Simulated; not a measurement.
# C6H4BF7O2: one molecule under many settings

How do the results and run time of C6H4BF7O2 respond when the settings are drawn wide?

Computed with an electronic-structure code, Gaussian basis. Level: the settings change from run to run.

### Step 1. The geometry

An earlier PBE0-D4 in a triple-zeta def2 set relaxation fixed the geometry.

SMILES `C[B-]1(F)OC(C(F)(F)F)=CC(C(F)(F)F)=[O+]1`, 20 atoms, charge 0, spin multiplicity 1.

Atoms are counted from 1 here; the program's logs count them from 0.

Bond lengths: C1–B2 1.572 Å, C1–H17 1.093 Å, C1–H18 1.093 Å, C1–H19 1.093 Å, B2–F3 1.366 Å, B2–O4 1.553 Å, B2–O16 1.553 Å, O4–C5 1.262 Å, C5–C6 1.530 Å, C5–C10 1.384 Å, C6–F7 1.326 Å, C6–F8 1.331 Å, C6–F9 1.329 Å, C10–C11 1.384 Å, C10–H20 1.076 Å, C11–C12 1.530 Å, C11–O16 1.262 Å, C12–F13 1.329 Å and more. Angles: B2–C1–H17 110.4°, B2–C1–H18 112.6°, B2–C1–H19 110.4°, H17–C1–H18 107.9°, H17–C1–H19 107.5°, H18–C1–H19 107.9°, C1–B2–F3 118.5°, C1–B2–O4 110.8°, C1–B2–O16 110.8°, F3–B2–O4 105.5°, F3–B2–O16 105.5°, O4–B2–O16 104.8°, B2–O4–C5 121.2°, O4–C5–C6 114.0°, O4–C5–C10 124.8°, C6–C5–C10 121.2°, C5–C6–F7 110.1°, C5–C6–F8 111.2° and more.

### Step 2. wPBEh/cc-pVTZ

Set apart from the defaults: charge +1, multiplicity 2, restricted open-shell orbitals, density fitting with cc-pVTZ-jkfit, a point charge of -1.00 e beside it.

in.yaml reads:

```yaml
crystal:
  periodic: [false, false, false]
  atoms:
    - {symbol: C, position_ang: [-0.331750, -0.003444, 2.860585]}
    - {symbol: B, position_ang: [0.409687, 0.238856, 1.496279]}
    - {symbol: F, position_ang: [1.672302, 0.758936, 1.523829]}
    - {symbol: O, position_ang: [-0.410956, 1.191278, 0.584201]}
    - {symbol: C, position_ang: [-0.378406, 1.083112, -0.672541]}
    - {symbol: C, position_ang: [-1.031540, 2.251240, -1.413803]}
    - {symbol: F, position_ang: [-0.437049, 3.390100, -1.083969]}
    - {symbol: F, position_ang: [-0.942152, 2.094945, -2.732461]}
    - {symbol: F, position_ang: [-2.317180, 2.330317, -1.086319]}
    - {symbol: C, position_ang: [0.135451, -0.004167, -1.358123]}
    - {symbol: C, position_ang: [0.510907, -1.081184, -0.573709]}
    - {symbol: C, position_ang: [0.889717, -2.424498, -1.200277]}
    - {symbol: F, position_ang: [0.019851, -3.357256, -0.826571]}
    - {symbol: F, position_ang: [2.101494, -2.787896, -0.801849]}
    - {symbol: F, position_ang: [0.885887, -2.353965, -2.529293]}
    - {symbol: O, position_ang: [0.523363, -1.082594, 0.688039]}
    - {symbol: H, position_ang: [0.238605, -0.694281, 3.486486]}
    - {symbol: H, position_ang: [-1.332744, -0.420875, 2.727075]}
    - {symbol: H, position_ang: [-0.430840, 0.934844, 3.412049]}
    - {symbol: H, position_ang: [0.133753, -0.053968, -2.433425]}
basis:
  gaussian: {orbitals: cc-pVTZ, fitting: {mean_field: cc-pVTZ-jkfit}, point_charges: [{charge: -1.00, position_ang: [4.963, -0.373, 0.567]}]}
total_charge: 1
magnetization: {spin_polarized: false, initial_magnetization: 1}
hamiltonian: {xc: {name: wPBEh}}
output: {forces: true}
```

Run with:

```
$ dft run in.yaml --threads 11 --pin off --events-out ev --progress --plain --max-ram 174080MiB --backend cuda --devices 0, --max-vram 75GiB
```

What it wrote, shortened:

```text
Functional definition: wPBEh
  name "wPBEh"
  cite "Heyd, Scuseria & Ernzerhof, J. Chem. Phys. 118, 8207 (2003) doi:10.1063/1.1564060"
  cite "Krukau, Vydrov, Izmaylov & Scuseria, J. Chem. Phys. 125, 224106 (2006) doi:10.1063/1.2404663"
  cite "Heyd & Scuseria, J. Chem. Phys. 120, 7274 (2004) doi:10.1063/1.1668634"
  cite "Ernzerhof & Perdew, J. Chem. Phys. 109, 3313 (1998) doi:10.1063/1.476928"
  cite "Perdew, Burke & Ernzerhof, Phys. Rev. Lett. 77, 3865 (1996) doi:10.1103/PhysRevLett.77.3865"
  parent pbe
[...]
1384 factors; integrals over basis functions are off by at most 8.3e-1 eV
1384 factors; integrals over basis functions are off by at most 1.8e-7 eV
[...]
mean field -30054.51956208 eV, -1104.4832222213 hartree, gradient 5.9e-5 eV, S^2 0.750000; 7 other end points of the search recorded, 0 dependent functions left out
[...]
reference -30054.51960110 eV, -1104.4832236552 hartree; 62, 61 occupied and 474, 475 virtual orbitals, 1384 factors
Total energy: -30054.51960110 eV, -1104.4832236552 hartree
Atom 0 at    -0.331750    -0.003444     2.860585 Å, force    -1.116482    -0.386537     1.071818 eV/Å
Atom 1 at     0.409687     0.238856     1.496279 Å, force     1.940778     0.522758    -0.604701 eV/Å
Atom 2 at     1.672302     0.758936     1.523829 Å, force    -1.220686    -0.345828     0.192587 eV/Å
Atom 3 at    -0.410956     1.191278     0.584201 Å, force     0.450144    -0.123588    -0.670490 eV/Å
Atom 4 at    -0.378406     1.083112    -0.672541 Å, force    -0.981906     1.414009     1.027365 eV/Å
Atom 5 at    -1.031540     2.251240    -1.413803 Å, force    -0.430567     1.073652    -0.485496 eV/Å
Atom 6 at    -0.437049     3.390100    -1.083969 Å, force    -0.004945    -0.463811     0.068054 eV/Å
Atom 7 at    -0.942152     2.094945    -2.732461 Å, force     0.114332    -0.247679     0.226111 eV/Å
Atom 8 at    -2.317180     2.330317    -1.086319 Å, force     0.214079    -0.241992     0.097412 eV/Å
Atom 9 at     0.135451    -0.004167    -1.358123 Å, force     0.159312     0.235447    -0.551070 eV/Å
Atom 10 at     0.510907    -1.081184    -0.573709 Å, force     0.515690    -1.851708     1.483272 eV/Å
Atom 11 at     0.889717    -2.424498    -1.200277 Å, force     1.192757    -1.408434    -0.220049 eV/Å
Atom 12 at     0.019851    -3.357256    -0.826571 Å, force    -0.181163     0.333099     0.083681 eV/Å
Atom 13 at     2.101494    -2.787896    -0.801849 Å, force    -0.731378     0.512541    -0.062572 eV/Å
Atom 14 at     0.885887    -2.353965    -2.529293 Å, force    -0.206650     0.351493     0.114014 eV/Å
Atom 15 at     0.523363    -1.082594     0.688039 Å, force     0.154932     0.473336    -0.809711 eV/Å
Atom 16 at     0.238605    -0.694281     3.486486 Å, force     0.270441    -0.055151    -0.336068 eV/Å
Atom 17 at    -1.332744    -0.420875     2.727075 Å, force     0.045276     0.019350    -0.042168 eV/Å
Atom 18 at    -0.430840     0.934844     3.412049 Å, force     0.139316     0.179834    -0.319415 eV/Å
Atom 19 at     0.133753    -0.053968    -2.433425 Å, force     0.167865     0.040262    -0.131650 eV/Å
Dipole moment:     0.088859    -0.151428     0.242139 e Å
```

It took 37 s on 1 × H100 with 11 threads of AMD EPYC 7R13, shared host.

Largest force 2.428 eV/Å.

### Step 3. RPBE/def2-TZVP

This run has charge -1, multiplicity 2, D4 dispersion, the search for lower states set to light.

in.yaml: that of step 2 with these lines changed.

```diff
@@ -24,6 +24,7 @@
 basis:
-  gaussian: {orbitals: cc-pVTZ, fitting: {mean_field: cc-pVTZ-jkfit}, point_charges: [{charge: -1.00, position_ang: [4.963, -0.373, 0.567]}]}
-total_charge: 1
-magnetization: {spin_polarized: false, initial_magnetization: 1}
-hamiltonian: {xc: {name: wPBEh}}
+  gaussian: {orbitals: def2-TZVP}
+total_charge: -1
+magnetization: {spin_polarized: true, initial_magnetization: 1}
+hamiltonian: {xc: {name: RPBE}, dispersion: d4}
+scf: {lower_state_search: light}
 output: {forces: true}
```

Same command.

What it wrote, shortened:

```text
Functional definition: RPBE
  name "RPBE"
  cite "Hammer, Hansen & Nørskov, Phys. Rev. B 59, 7413 (1999) doi:10.1103/PhysRevB.59.7413"
  cite "Perdew, Burke & Ernzerhof, Phys. Rev. Lett. 77, 3865 (1996) doi:10.1103/PhysRevLett.77.3865"
[...]
2819 factors; their error is unknown
[...]
mean field -30090.39781553 eV, -1105.8017237164 hartree, gradient 7.3e-6 eV, S^2 0.758075; 0 other end points of the search recorded, 0 dependent functions left out
[...]
reference -30090.39786665 eV, -1105.8017255951 hartree; 63, 62 occupied and 457, 458 virtual orbitals, 2819 factors
Total energy: -30092.65206549 eV, -1105.8845658745 hartree
Atom 0 at    -0.331750    -0.003444     2.860585 Å, force    -0.065950    -0.008997     0.400148 eV/Å
Atom 1 at     0.409687     0.238856     1.496279 Å, force    -0.969077    -0.492307    -2.068428 eV/Å
[...]
Atom 10 at     0.510907    -1.081184    -0.573709 Å, force     0.450624    -0.834809    -3.985799 eV/Å
Atom 11 at     0.889717    -2.424498    -1.200277 Å, force    -0.868735     3.547722     1.118968 eV/Å
Atom 12 at     0.019851    -3.357256    -0.826571 Å, force    -1.052192    -1.981477     0.412531 eV/Å
Atom 13 at     2.101494    -2.787896    -0.801849 Å, force     1.927387    -1.217172     0.464705 eV/Å
Atom 14 at     0.885887    -2.353965    -2.529293 Å, force     0.096242    -0.335609    -1.876092 eV/Å
Atom 15 at     0.523363    -1.082594     0.688039 Å, force    -0.181014    -0.243772     4.466969 eV/Å
Atom 16 at     0.238605    -0.694281     3.486486 Å, force     0.153586    -0.224485     0.222794 eV/Å
Atom 17 at    -1.332744    -0.420875     2.727075 Å, force    -0.236228    -0.100987    -0.085531 eV/Å
Atom 18 at    -0.430840     0.934844     3.412049 Å, force    -0.055321     0.284094     0.199390 eV/Å
Atom 19 at     0.133753    -0.053968    -2.433425 Å, force    -0.012813    -0.016356    -0.242766 eV/Å
Dipole moment:    -0.225177    -0.119130    -0.582320 e Å
```

Wall time 5.5 s (1 × H100 with 11 threads of AMD EPYC 7R13, shared host).

Largest force 4.477 eV/Å, ⟨S²⟩ 0.758.

### Step 4. wB97M-V/6-31++G**

This run has charge -1, multiplicity 2, relativity set to scalar.

in.yaml: that of step 3 with these lines changed.

```diff
@@ -24,7 +24,5 @@
 basis:
-  gaussian: {orbitals: def2-TZVP}
+  gaussian: {orbitals: "6-31++G**"}
 total_charge: -1
 magnetization: {spin_polarized: true, initial_magnetization: 1}
-hamiltonian: {xc: {name: RPBE}, dispersion: d4}
-scf: {lower_state_search: light}
-output: {forces: true}
+hamiltonian: {xc: {name: wB97M-V}, pseudopotentials: {relativity: scalar}}
```

Launched as before.

What it wrote, shortened:

```text
Functional definition: wB97M-V
  name "wB97M-V"
  cite "Mardirossian & Head-Gordon, J. Chem. Phys. 144, 214110 (2016) doi:10.1063/1.4952647"
  cite "Becke, J. Chem. Phys. 107, 8554 (1997) doi:10.1063/1.475007"
  cite "Vydrov & Van Voorhis, J. Chem. Phys. 133, 244103 (2010) doi:10.1063/1.3521275"
  # Of w^i u^j: cxij and so on, Table III.
[...]
  gx(w, u) = 1 - cx + cx01*u + cx10*w
  gss(w, u) = css00 + css04*u^4 + css10*w + css20*w^2 + css43*w^4*u^3
  gos(w, u) = cos00 + cos10*w + (cos20 + cos21*u)*w^2 + (cos60 + cos61*u)*w^6
[...]
      + integral(e_c_pw_mod_opposite_spin*gos(b97_w_opposite, b97_u_opposite)) + vv10(b, c)
2935 factors; their error is unknown
723 factors; integrals over basis functions are off by at most 1.1e-5 eV
[...]
mean field -30094.99467283 eV, -1105.9706551064 hartree, gradient 7.6e-5 eV, S^2 0.777000; 0 other end points of the search recorded, 0 dependent functions left out
reference -30094.99479124 eV, -1105.9706594579 hartree; 63, 62 occupied and 265, 266 virtual orbitals, 2935 factors
Total energy: -30094.99479124 eV, -1105.9706594579 hartree
Relativity: scalar
```

Run time: 5.5 s. Hardware: 1 × H100 with 11 threads of AMD EPYC 7R13, shared host.

⟨S²⟩ 0.777.

### Step 5. B2GP-PLYP/def2-TZVPD

Options: charge +1, multiplicity 2.

in.yaml: that of step 4 with these lines changed.

```diff
@@ -24,5 +24,5 @@
 basis:
-  gaussian: {orbitals: "6-31++G**"}
-total_charge: -1
+  gaussian: {orbitals: def2-TZVPD}
+total_charge: 1
 magnetization: {spin_polarized: true, initial_magnetization: 1}
-hamiltonian: {xc: {name: wB97M-V}, pseudopotentials: {relativity: scalar}}
+hamiltonian: {xc: {name: B2GP-PLYP}}
```

The command is unchanged.

What it wrote, shortened:

```text
Functional definition: B2GP-PLYP
  name "B2GP-PLYP"
  cite "Karton, Tarnopolsky, Lamère, Schatz & Martin, J. Phys. Chem. A 112, 12868 (2008) doi:10.1021/jp801805p"
  cite "Becke, Phys. Rev. A 38, 3098 (1988) doi:10.1103/PhysRevA.38.3098"
  cite "Lee, Yang & Parr, Phys. Rev. B 37, 785 (1988) doi:10.1103/PhysRevB.37.785"
[...]
4275 factors; integrals over basis functions are off by at most 1.1e-3 eV
[...]
mean field -30021.78608976 eV, -1103.2802893014 hartree, gradient 8.5e-6 eV, S^2 0.846994; 0 other end points of the search recorded, 0 dependent functions left out
16 core orbitals not correlated: weight in the atoms' cores, before any rotation towards them, 1.000 or more for the frozen orbitals, at most 0.000 for the correlated occupied ones
reference -30021.78628298 eV, -1103.2802964019 hartree; 46, 45 occupied and 593, 594 virtual orbitals, 4275 factors
second order -99.06660039 eV of doubles, -0.00000000 eV of singles
Total energy: -30057.45025912 eV, -1104.5909233511 hartree
```

Run time: 11 s. Hardware: 1 × H100 with 11 threads of AMD EPYC 7R13, shared host; peak host memory 5.9 GiB.

⟨S²⟩ 0.847.

### Step 6. PBE0/def2-TZVP

in.yaml: that of step 5 with these lines changed.

```diff
@@ -24,5 +24,4 @@
 basis:
-  gaussian: {orbitals: def2-TZVPD}
-total_charge: 1
-magnetization: {spin_polarized: true, initial_magnetization: 1}
-hamiltonian: {xc: {name: B2GP-PLYP}}
+  gaussian: {orbitals: def2-TZVP}
+hamiltonian: {xc: {name: PBE0}}
+output: {forces: true}
```

Same command.

What it wrote, shortened:

```text
Functional definition: PBE0
  name "PBE0"
  cite "Adamo & Barone, J. Chem. Phys. 110, 6158 (1999) doi:10.1063/1.478522"
  cite "Perdew, Burke & Ernzerhof, Phys. Rev. Lett. 77, 3865 (1996) doi:10.1103/PhysRevLett.77.3865"
  parent pbe
[...]
2819 factors; their error is unknown
[...]
mean field -30061.17251589 eV, -1104.7277137645 hartree, gradient 4.7e-5 eV, S^2 0.000000; 0 other end points of the search recorded, 0 dependent functions left out
[...]
reference -30061.17255089 eV, -1104.7277150505 hartree; 62, 62 occupied and 458, 458 virtual orbitals, 2819 factors
Total energy: -30061.17255089 eV, -1104.7277150505 hartree
Atom 0 at    -0.331750    -0.003444     2.860585 Å, force    -0.003660    -0.000819     0.019399 eV/Å
Atom 1 at     0.409687     0.238856     1.496279 Å, force     0.004410     0.002896     0.015781 eV/Å
[...]
Atom 10 at     0.510907    -1.081184    -0.573709 Å, force     0.005048    -0.013201    -0.006067 eV/Å
Atom 11 at     0.889717    -2.424498    -1.200277 Å, force     0.005349    -0.015049    -0.005857 eV/Å
Atom 12 at     0.019851    -3.357256    -0.826571 Å, force    -0.000334    -0.009990    -0.002660 eV/Å
Atom 13 at     2.101494    -2.787896    -0.801849 Å, force     0.004754    -0.008944    -0.003574 eV/Å
Atom 14 at     0.885887    -2.353965    -2.529293 Å, force     0.002224    -0.006855    -0.005993 eV/Å
Atom 15 at     0.523363    -1.082594     0.688039 Å, force     0.002149    -0.004725     0.006279 eV/Å
Atom 16 at     0.238605    -0.694281     3.486486 Å, force    -0.000360    -0.000535     0.004277 eV/Å
Atom 17 at    -1.332744    -0.420875     2.727075 Å, force    -0.002475    -0.000794     0.005084 eV/Å
Atom 18 at    -0.430840     0.934844     3.412049 Å, force    -0.000676     0.000441     0.004075 eV/Å
Atom 19 at     0.133753    -0.053968    -2.433425 Å, force    -0.000485    -0.000514    -0.006766 eV/Å
Dipole moment:    -0.245622    -0.122200    -0.465718 e Å
```

Run time: 13 s. Hardware: 1 × H100 with 11 threads of AMD EPYC 7R13, shared host.

Largest force 0.020 eV/Å, dipole 2.60 D.

(Continued in part 2 of 2.)
